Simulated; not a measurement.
# BGeH4 (doublet): the correlation ladder at distance Ge1–B2 = 3.691 Å, cc-pVDZ, part 2 of 2

Gaussian basis; cc-pVDZ, core rule «outside noble gas», up to 15 orbitals frozen.

## (11) CASSCF and MRCISD+Q, 9 electrons in 9 orbitals

in.yaml reads:

```yaml
crystal:
  periodic: [false, false, false]
  atoms:
    - {symbol: Ge, position_ang: [0.000000, 0.000000, 0.534147]}
    - {symbol: B, position_ang: [0.000000, 0.000000, -3.156853]}
    - {symbol: H, position_ang: [0.000000, 1.255258, 1.418794]}
    - {symbol: H, position_ang: [0.000000, -1.255258, 1.418794]}
    - {symbol: H, position_ang: [0.000000, 1.042369, -3.736262]}
    - {symbol: H, position_ang: [0.000000, -1.042369, -3.736262]}
basis:
  gaussian: {orbitals: cc-pVDZ}
magnetization: {spin_polarized: false, initial_magnetization: 1}
correlation: {method: fic_mrcisd_q, electrons: outside_noble_gas, active_space: {window: {electrons: 9, orbitals: 9}}}
```

Launch:

```
dft run in.yaml --threads 1 --pin off --events-out ev --progress --plain --max-ram 2393MiB
```

Log (excerpt; [...] marks lines left out):

```text
Functional definition: HF
  name "HF"
  cite "Fock, Z. Phys. 61, 126 (1930) doi:10.1007/BF01340294"
  parent pbe
[...]
632 factors; integrals over basis functions are off by at most 1.2e-3 eV
[...]
mean field -57203.22080216 eV, -2102.1795907437 hartree, gradient 2.5e-6 eV, S^2 0.750000; 7 other end points of the search recorded, 0 dependent functions left out
reference -57203.22080216 eV, -2102.1795907437 hartree; 21, 20 occupied and 40, 41 virtual orbitals, 632 factors
state -57204.91409483 eV, -2102.2418181015 hartree
contracted CI cycle   1: correlation 0.00000000 eV, 0.0000000000 hartree, residual 1.45e1 eV
contracted CI cycle   2: correlation -3.43503171 eV, -0.1262350871 hartree, residual 2.78e0 eV
contracted CI cycle   3: correlation -3.56915191 eV, -0.1311639135 hartree, residual 6.71e-1 eV
contracted CI cycle   4: correlation -3.57743384 eV, -0.1314682689 hartree, residual 1.89e-1 eV
contracted CI cycle   5: correlation -3.57813499 eV, -0.1314940355 hartree, residual 6.26e-2 eV
contracted CI cycle   6: correlation -3.57822792 eV, -0.1314974508 hartree, residual 2.51e-2 eV
contracted CI cycle   7: correlation -3.57824147 eV, -0.1314979487 hartree, residual 9.97e-3 eV
contracted CI cycle   8: correlation -3.57824358 eV, -0.1314980260 hartree, residual 4.64e-3 eV
contracted CI cycle   9: correlation -3.57824405 eV, -0.1314980434 hartree, residual 2.15e-3 eV
contracted CI cycle  10: correlation -3.57824415 eV, -0.1314980472 hartree, residual 9.43e-4 eV
state -57204.91409483 eV, -2102.2418181015 hartree; corrected -57208.75398292 eV, -2102.3829313862 hartree
Total energy: -57208.75398292 eV, -2102.3829313862 hartree
```

Run time: 24 s. Hardware: 1 thread of Arm Neoverse V1, shared host; peak memory 0.38 GiB.

From the report: 7,840 determinants; active occupations 1.98, 1.98, 1.97, 1.91, 1.00, 0.08, 0.03, 0.02, 0.02.

## (12) CASSCF and NEVPT2, 9 electrons in 9 orbitals

Edit in.yaml of step 11 so:

```diff
@@ -12,2 +12,2 @@
 magnetization: {spin_polarized: false, initial_magnetization: 1}
-correlation: {method: fic_mrcisd_q, electrons: outside_noble_gas, active_space: {window: {electrons: 9, orbitals: 9}}}
+correlation: {method: sc_nevpt2, electrons: outside_noble_gas, active_space: {window: {electrons: 9, orbitals: 9}}}
```

The command is unchanged.

Log:

```text
Functional definition: HF
  name "HF"
  cite "Fock, Z. Phys. 61, 126 (1930) doi:10.1007/BF01340294"
  parent pbe
  exchange = exact_x
  correlation = 0
632 factors; integrals over basis functions are off by at most 1.2e-3 eV
mean field evaluation 1: about -57201.8275 eV, gradient 1.1e1 eV
mean field evaluation 2: about -57201.8485 eV, gradient 1.1e1 eV
mean field evaluation 4: about -57203.2076 eV, gradient 1.1e0 eV
mean field evaluation 8: about -57203.2199 eV, gradient 2.7e-1 eV
mean field evaluation 16: about -57198.2318 eV, gradient 1.7e1 eV
mean field evaluation 32: about -57201.6276 eV, gradient 2.6e-1 eV
mean field evaluation 64: about -57201.5745 eV, gradient 8.4e-2 eV
mean field -57203.22080216 eV, -2102.1795907437 hartree, gradient 2.5e-6 eV, S^2 0.750000; 7 other end points of the search recorded, 0 dependent functions left out
reference -57203.22080216 eV, -2102.1795907437 hartree; 21, 20 occupied and 40, 41 virtual orbitals, 632 factors
state -57204.91409483 eV, -2102.2418181015 hartree
state -57204.91409483 eV, -2102.2418181015 hartree; corrected -57207.61393963 eV, -2102.3410355680 hartree
Total energy: -57207.61393963 eV, -2102.3410355680 hartree
```

Wall time 20 s (1 thread of Arm Neoverse V1, shared host).

From the report: 7,840 determinants; active occupations 1.98, 1.98, 1.97, 1.91, 1.00, 0.08, 0.03, 0.02, 0.02.

## (13) The ladder

The yardstick is UCCSDT(Q), where the cluster series has nearly closed. Rows without a time come out of other runs: HF, MP2 and CCSD of CCSD(T), CCSDT of CCSDT(Q), CASSCF and MRCISD of the multireference runs. The times of RCCSD(T), UCCSD(T) include forces.

Differences are taken before rounding.

```tsv
method	energy from the lowest RHF (kJ/mol)	from UCCSDT(Q) (kJ/mol)	time
RHF	0.0	+534.9	
UHF	-23.2	+511.6	
RMP2	-401.4	+133.5	
UMP2	-395.0	+139.8	
CISD	-480.1	+54.7	4.9 s
RCCSD	-523.3	+11.6	
UCCSD	-521.6	+13.3	
RCCSD(T)	-532.3	+2.5	20 s
UCCSD(T)	-530.8	+4.0	60 s
BCCD(T)	-532.3	+2.5	15 s
RCCSDT	-534.9	0.0	
UCCSDT	-534.5	+0.4	
RCCSDT(Q)	-535.2	-0.4	94 s
UCCSDT(Q)	-534.9	0	3.4 min
CASSCF pair	-48.6	+486.3	
NEVPT2 pair	-409.9	+124.9	5.5 s
MRCISD pair	-491.6	+43.3	
MRCISD+Q pair	-534.2	+0.7	6.5 s
CASSCF frontier	-163.4	+371.5	
NEVPT2 frontier	-423.9	+111.0	20 s
MRCISD frontier	-508.6	+26.2	
MRCISD+Q frontier	-533.9	+1.0	24 s
```

Among the levels timed on like hardware and quicker than the yardstick, those that no quicker one beats, quickest first: CISD (4.9 s, +54.7 kJ/mol); MRCISD+Q pair (6.5 s, +0.7 kJ/mol); RCCSDT(Q) (94 s, -0.4 kJ/mol).

The program flags UCCSD(T) as in doubt (see the logs), so those rows may rest on another solution; read them beside their warnings.

## (14) Results

The summary covers parts 1 to 2.

```
                         quantity                                                                                     value
   UCCSDT(Q) below the RHF energy                                                                                -5.5434 eV
              RMP2 from UCCSDT(Q)                                                                             +133.5 kJ/mol
              UMP2 from UCCSDT(Q)                                                                             +139.8 kJ/mol
             RCCSD from UCCSDT(Q)                                                                              +11.6 kJ/mol
          RCCSD(T) from UCCSDT(Q)                                                                               +2.5 kJ/mol
          UCCSD(T) from UCCSDT(Q)                                                                               +4.0 kJ/mol
         RCCSDT(Q) from UCCSDT(Q)                                                                               -0.4 kJ/mol
       NEVPT2 pair from UCCSDT(Q)                                                                             +124.9 kJ/mol
     MRCISD+Q pair from UCCSDT(Q)                                                                               +0.7 kJ/mol
   NEVPT2 frontier from UCCSDT(Q)                                                                             +111.0 kJ/mol
levels within 1 kcal/mol (43 meV)  RCCSD(T), UCCSD(T), BCCD(T), RCCSDT, UCCSDT, RCCSDT(Q), MRCISD+Q pair, MRCISD+Q frontier
                    T1 diagnostic                                                                                     0.014
```

In words: RCCSD(T) misses by +2.5 kJ/mol, 0.5 % of the correlation energy. Of the multireference levels listed MRCISD+Q pair comes nearest in total energy (+0.7 kJ/mol), which doesn't show that its space is the better one. These misses are within one basis, not against nature; the frozen cores of restricted and unrestricted runs differ, which can shift their rows.

RCCSDT(Q) reaches 0.4 kJ/mol from the reference in 94 s, where UCCSDT(Q) took 3.4 min; the quickest level in the cost chart, CISD, takes 4.9 s and misses by 54.7 kJ/mol.
